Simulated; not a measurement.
# ZrB2: stress in a strained cell

ZrB2 is deformed so: zz strain of +3 %. What stress and forces result, by LAPW, PAW and all-electron datasets made for the crystal?

Program: an electronic-structure code. Level of theory: DFT LDA, scalar-relativistic. These are calculated values, not measurements.

## 1. The structure to begin with

The structure is hexagonal, space group P6/mmm (No. 191). The conventional cell has a = 3.165 Å, b = 3.165 Å, c = 3.520 Å, α = 90.00°, β = 90.00°, γ = 120.00°. Zr (site symmetry 6/mmm) is surrounded by 12 B at 2.54 Å. Around B (site symmetry -6m2) lie 3 B at 1.83 Å and 6 Zr at 2.54 Å.

Coordinates:

```cif
data_structure
_symmetry_space_group_name_H-M 'P6/mmm'
_symmetry_Int_Tables_number 191
_cell_length_a 3.1650
_cell_length_b 3.1650
_cell_length_c 3.5200
_cell_angle_alpha 90.000
_cell_angle_beta 90.000
_cell_angle_gamma 120.000
_cell_volume 30.54
loop_
_atom_site_label
_atom_site_type_symbol
_atom_site_symmetry_multiplicity
_atom_site_Wyckoff_symbol
_atom_site_fract_x
_atom_site_fract_y
_atom_site_fract_z
_atom_site_occupancy
Zr1 Zr 1 a 0.00000 0.00000 0.00000 1
B1 B 2 d 0.33333 0.66667 0.50000 1
```

The file gives the conventional cell by its symmetry; the runs use the cell typed in the input.

Atoms are numbered in the order of the input: Zr1, B2, B3.

## 2. The deformed structure

Space group P6/mmm before, P6/mmm after.

## 3. All-electron LAPW

input.yaml

```yaml
crystal:
  lattice:
    - [3.1649998255, 0.0, 0.0]
    - [-1.5824999128, 2.7409702519, 0.0]
    - [0.0, 0.0, 3.6256]
  atoms:
    - { symbol: Zr, position: [0.0, 0.0, 0.0] }
    - { symbol: B, position: [0.3333333333, 0.6666666667, 0.5] }
    - { symbol: B, position: [0.6666666667, 0.3333333333, 0.5] }
kpoints:
  mp_grid: { grid: [12, 12, 9] }
  band_path:
    path:
      - [0.0, 0.0, 0.0]
      - [0.5, 0.0, 0.0]
      - [0.3333333333, 0.3333333333, 0.0]
      - [0.0, 0.0, 0.0]
      - [0.0, 0.0, 0.5]
      - [0.5, 0.0, 0.5]
      - [0.3333333333, 0.3333333333, 0.5]
      - [0.0, 0.0, 0.5]
      - [0.5, 0.0, 0.5]
    npoints: 5
scf:
  occupations: { method: fermi_dirac, width: 0.05 }
hamiltonian:
  xc: lda
  pseudopotentials: { kind: all_electron, lapw: { basis_error: 0.001 } }
output:
  forces: true
  stress: true
  eigenvalues: true
```

Command:

```
> dft run input.yaml --threads 1 --pin off --max-ram 6144MiB --backend cpu --events-out ev --progress --plain --runs-dir out
```

Output, cut to the lines that bear on the results:

```text
LAPW: plane waves up to 8.642 Å⁻¹, error target 1.0e-3 eV per atom; small_component_spin mean_spin; B in spheres of 0.914 Å, 5 of its electrons in bands, Dirac shells []; Zr in spheres of 1.236 Å, 30 of its electrons in bands, Dirac shells []
[...]
Pseudopotentials: kind: all_electron
Pseudopotential: Zr, LAPW, valence charge 30, Koelling and Harmon's equation, gaussian nucleus
Pseudopotential: B, LAPW, valence charge 5, Koelling and Harmon's equation, gaussian nucleus
Functional definition: SPW92
[...]
Crystal: 3 atoms, lattice volume = 31.453 Å³
Basis set: ecut = 284.5436208331419 eV, 351 PW (Γ), exchange–correlation at level 2
Bands: 24, of which v1, the nominal top of the filled ones, is band 20 counted from 1 (19 counted from 0)
Symmetry: 24 space group operations
Space group: P6/mmm (ITA 191), of the structure as read, at distance tolerance 3.2e-5 Å
k-points: 95 of 1296
[...]
SCF iter   1: F=—  HF=-99165.469171 eV  |F-HF|=—  |Δ(HF+E_count)|=         —  Δρ=7.44e-2  dr2=3.59e0  ethr=8.96e-3  ⟨swp⟩=2.0  Hψ=14965  notcnv=0
[...]
the basis was enlarged: its passes take 35.0 KiB over the memory plan, 1 of 1 planned eigensolver slots
[...]
SCF iter   8: F=-99164.213151 eV  HF=-99164.213152 eV  |F-HF|=1.63e-8  |Δ(HF+E_count)|=   2.39e-8  Δρ=4.32e-6  dr2=1.29e-8  ethr=1.31e-10  ⟨swp⟩=2.5  Hψ=6520  notcnv=0
[...]
NSCF: frozen V_eff on 41 k-points
SCF converged after 8 iterations
Free energy (F): -99164.213151 eV
[...]
E sigma→0 (E₀):  -99164.211979 eV
Entropy (-TS):   -0.002345 eV (-0.782 meV/atom)
Fermi energy:    16.666975 eV
[...]
--- Forces (eV/Å), atoms counted from 1 ---
  atom   1  Zr    -0.00000000    -0.00000000    -0.00000000
  atom   2  B     -0.00000000     0.00000000     0.00000000
  atom   3  B      0.00000000     0.00000000    -0.00000000
[...]
--- Stress (GPa, compression-positive) ---
      -10.638755       0.000000      -0.000000
        0.000000     -10.638755       0.000000
       -0.000000       0.000000     -18.534794
  P = ⅓ Tr σ = -13.2708 GPa (-132.708 kbar)
--- Band table (eV; the first three rows and the last of 95) ---
  k-point 0: bands = ["-380.6460", "-294.2534", "-294.2329", "-294.2329", "-154.4988", "-154.4884", "-152.0627", "-152.0591", "-152.0591", "-152.0427", "-152.0427", "-31.9959", "-10.2422", "-9.6539", "-9.6539", "4.1082", "13.9778", "14.0921", "14.2152", "14.2152", "19.8977", "19.8977", [...]
[...]
```

It took 19 s on 1 thread of Arm Neoverse V2, shared host; peak memory 0.38 GiB.

Result: pressure -13.27 GPa; no gap.

## 4. PAW on the default files

input.yaml

```yaml
crystal:
  lattice:
    - [3.1649998255, 0.0, 0.0]
    - [-1.5824999128, 2.7409702519, 0.0]
    - [0.0, 0.0, 3.6256]
  atoms:
    - { symbol: Zr, position: [0.0, 0.0, 0.0] }
    - { symbol: B, position: [0.3333333333, 0.6666666667, 0.5] }
    - { symbol: B, position: [0.6666666667, 0.3333333333, 0.5] }
kpoints:
  mp_grid: { grid: [12, 12, 9] }
scf:
  occupations: { method: fermi_dirac, width: 0.05 }
hamiltonian:
  xc: lda
  pseudopotentials: { kind: paw }
output:
  forces: true
  stress: true
  eigenvalues: true
  efg: { contact_densities: true }
  write_density: true
  write_potential: true
  elf: true
  volumetric_format: npy
```

Command:

```
> dft run input.yaml --threads 1 --pin off --max-ram 6144MiB --backend cpu --events-out ev --progress --plain --runs-dir out
```

Output, cut to the lines that bear on the results:

```text
Zr: output.efg is read without spin–orbit coupling, which moves field gradients at and beside such atoms by some per cent and up to a factor of two; PAW files take it under magnetization.noncollinear and magnetization.spin_orbit
[...]
Pseudopotentials: kind: paw
Pseudopotential: Zr, paw, valence charge 12, recommended cutoff 420 eV (normal)
Pseudopotential: B, paw, valence charge 3, recommended cutoff 420 eV (normal)
[... 1 set-up line as earlier in the session ...]
[...]
Crystal: 3 atoms, lattice volume = 31.453 Å³
Basis set: ecut = 420 eV, 565 PW (Γ)
Bands: 13, of which v1, the nominal top of the filled ones, is band 9 counted from 1 (8 counted from 0)
[... 2 set-up lines as earlier in the session ...]
k-points: 95 of 1296
[...]
--- Stress (GPa, compression-positive) ---
      -10.613621       0.000000      -0.000000
        0.000000     -10.613621       0.000000
       -0.000000       0.000000     -18.568618
  P = ⅓ Tr σ = -13.2653 GPa (-132.653 kbar)
--- PAW observables at the nuclei: V_zz in 10²¹ V/m², potentials from the cell's mean, atoms counted from 1 ---
  atom   1  Zr V_zz =    +5.091518   η = 0.0000   by run symmetry: allowed
            electrostatic potential = -5929.846688 V   contact ρ = 488369.589465 e/Å³
  atom   2  B  V_zz =    +0.220851   η = 0.0000   by run symmetry: allowed
            electrostatic potential = -332.368116 V   contact ρ = 475.369483 e/Å³
  atom   3  B  V_zz =    +0.220851   η = 0.0000   by run symmetry: allowed
            electrostatic potential = -332.368116 V   contact ρ = 475.369483 e/Å³
--- Band table (eV; the first three rows and the last of 95) ---
  k-point 0: bands = ["-33.4582", "-11.7034", "-11.1140", "-11.1140", "2.6525", "12.5227", "12.6385", "12.7624", "12.7624", "18.4404", "18.4404", "18.9721", "18.9721"]
[...]
```

Run time: 3.7 s. Hardware: 1 thread of Arm Neoverse V2, shared host; peak memory 0.36 GiB.

Result: pressure -13.27 GPa; no gap; Vzz Zr1 5.09 (η = 0.00), B2 0.22 (η = 0.00) (10²¹ V/m²).

Density in a lattice plane of the grid's cell (edges 3.16 and 3.16 Å, at 0.500 of the third edge), which holds B.

Ten even steps from ' ' (0.14 e/Å³) to '@' (0.78 e/Å³):
```
        ..::--==**##%%@@@@%%##++==--::..        
    ....::--==++##%%@@@@@@%%**++==::....        
  ....::--==++##%%@@@@@@@@##**++--::....        
..::::--==**##%%%%%%%%%%%%##**++--::::..........
::--==++**##%%##**++**##%%##**++==--::::......::
--==++##%%%%##++----++##%%##**++==------::::----
++**##%%%%%%**==--==##%%@@%%##**++============++
####%%@@@@%%**++++##%%@@@@%%##******++++++******
%%%%@@@@@@%%####%%@@@@@@@@%%%%%%##############%%
%%@@@@@@@@%%%%%%@@@@@@@@%%@@@@@@@@%%%%%%@@@@@@@@
%%%%##############%%%%%%@@@@@@@@%%####%%@@@@@@%%
##******++++++******##%%@@@@%%##++++**%%@@@@%%##
++++============++**##%%@@%%##==--==**%%%%%%##**
------::::------==++**##%%##++----++##%%%%##++==
::::......::::--==++**##%%##**++**##%%##**++==--
............::::--++**##%%%%%%%%%%%%##**==--::::
          ....::--++**##@@@@@@@@%%##++==--::....
          ....::==++**%%@@@@@@%%##++==--::....  
          ..::--==++##%%@@@@%%##**==--::..      
        ....::--++**##%%%%%%##**++--::....      
```
Columns run along the first of these edges and rows up along the second, over one cell in 24 and 20 even steps from the bottom left corner. Atoms in the plane (fractional): B at (0.33, 0.67), B at (0.67, 0.33).

ELF in the same plane.

Ten even steps from '0' (0.01) to '9' (0.87):
```
122345678999998876543211
223456677888887765433222
334556666666666665443222
455666543223456665543333
566764310001346766554445
777753100001467777665566
888752000013678887666677
998742000146899987666788
999752112468999876556789
998754345799999754345789
998765567899986421125799
988766678999864100024789
877666678887631000025788
766556677776410000135777
554445566764310001346766
433334556665432234566655
322234456666666666665543
222233456778888877665432
111234567889999987654322
112234578999999987543221
```
Columns run along the first of these edges and rows up along the second, over one cell in 24 and 20 even steps from the bottom left corner. Atoms in the plane (fractional): B at (0.33, 0.67), B at (0.67, 0.33).

Both are smooth fields of the valence electrons: close to the nuclei they are not physical.

Outside the cores ELF peaks at 0.87 on the B–B line, 0.9 Å from B; 0.68 beside B, off the lines to its neighbours, 0.9 Å from B.

## 5. Datasets made for this crystal

input.yaml: that of step 4 with these lines changed.

```diff
@@ -15,3 +15,3 @@
   xc: lda
-  pseudopotentials: { kind: paw }
+  pseudopotentials: { kind: all_electron, datasets: crystal }
 output:
@@ -21,5 +21 @@
   efg: { contact_densities: true }
-  write_density: true
-  write_potential: true
-  elf: true
-  volumetric_format: npy
```

Command:

```
> dft run input.yaml --threads 1 --pin off --max-ram 6144MiB --backend cpu --events-out ev --progress --plain --runs-dir out
```

Output, cut to the lines that bear on the results:

```text
[...]
Zr: output.efg is read without spin–orbit coupling, which moves field gradients at and beside such atoms by some per cent and up to a factor of two; PAW files take it under magnetization.noncollinear and magnetization.spin_orbit
[...]
[... 1 set-up line as earlier in the session ...]
Pseudopotential: Zr, paw, valence charge 12, recommended cutoff 300 eV (normal), Koelling and Harmon's equation, gaussian nucleus
Pseudopotential: B, paw, valence charge 3, recommended cutoff 300 eV (normal), Koelling and Harmon's equation, gaussian nucleus
[... 1 set-up line as earlier in the session ...]
[...]
Crystal: 3 atoms, lattice volume = 31.453 Å³
Basis set: ecut = 300 eV, 365 PW (Γ)
Bands: 13, of which v1, the nominal top of the filled ones, is band 9 counted from 1 (8 counted from 0)
[... 2 set-up lines as earlier in the session ...]
[...]
  atom   3  B      0.00000000     0.00000000     0.00000000
[...]
--- Stress (GPa, compression-positive) ---
      -10.638151       0.000000      -0.000000
        0.000000     -10.638151      -0.000000
       -0.000000      -0.000000     -18.535364
  P = ⅓ Tr σ = -13.2706 GPa (-132.706 kbar)
--- PAW observables at the nuclei: V_zz in 10²¹ V/m², potentials from the cell's mean, atoms counted from 1 ---
  atom   1  Zr V_zz =    +5.142483   η = 0.0000   by run symmetry: allowed
            electrostatic potential = -5925.725244 V   contact ρ = 488426.531088 e/Å³
  atom   2  B  V_zz =    +0.245310   η = 0.0000   by run symmetry: allowed
            electrostatic potential = -330.417234 V   contact ρ = 475.399144 e/Å³
  atom   3  B  V_zz =    +0.245310   η = 0.0000   by run symmetry: allowed
            electrostatic potential = -330.417234 V   contact ρ = 475.399144 e/Å³
--- Band table (eV; the first three rows and the last of 95) ---
  k-point 0: bands = ["-31.9959", "-10.2420", "-9.6539", "-9.6539", "4.1083", "13.9778", "14.0920", "14.2151", "14.2151", "19.8976", "19.8976"]
[...]
```

Run time: 7.5 s. Hardware: 1 thread of Arm Neoverse V2, shared host; peak memory 0.44 GiB.

This run gives: pressure -13.27 GPa; no gap; Vzz Zr1 5.14 (η = 0.00), B2 0.25 (η = 0.00) (10²¹ V/m²).

## 6. Stress and forces compared

Stress (GPa, compression positive):

```csv
method,xx,yy,zz,yz,xz,xy
LAPW,-10.64,-10.64,-18.53,0.00,0.00,0.00
PAW,-10.61,-10.61,-18.57,0.00,0.00,0.00
crystal datasets,-10.64,-10.64,-18.54,0.00,0.00,0.00
```

```
          method  pressure (GPa)  Vzz Zr1 (10²¹ V/m²)  Vzz B2 (10²¹ V/m²)  SCF cycles, all passes
            LAPW          -13.27                    –                   –                       8
             PAW          -13.27                 5.09                0.22                       6
crystal datasets          -13.27                 5.14                0.25                       8
```

## 7. Outcome

```
                                 quantity                                                 value
                                 pressure  LAPW -13.27, PAW -13.27, crystal datasets -13.27 GPa
largest shear or deviatoric stress (LAPW)                                              5.26 GPa
```

What this shows: The largest part of the stress beyond the pressure is 5.26 GPa in size, in the zz component; the atoms are carried along and not relaxed. No run of the undeformed cell stands beside it, so the pressure holds what the given cell had before the change. PAW: stress within 0.03 GPa of LAPW. Crystal datasets: stress within 0.01 GPa of LAPW.
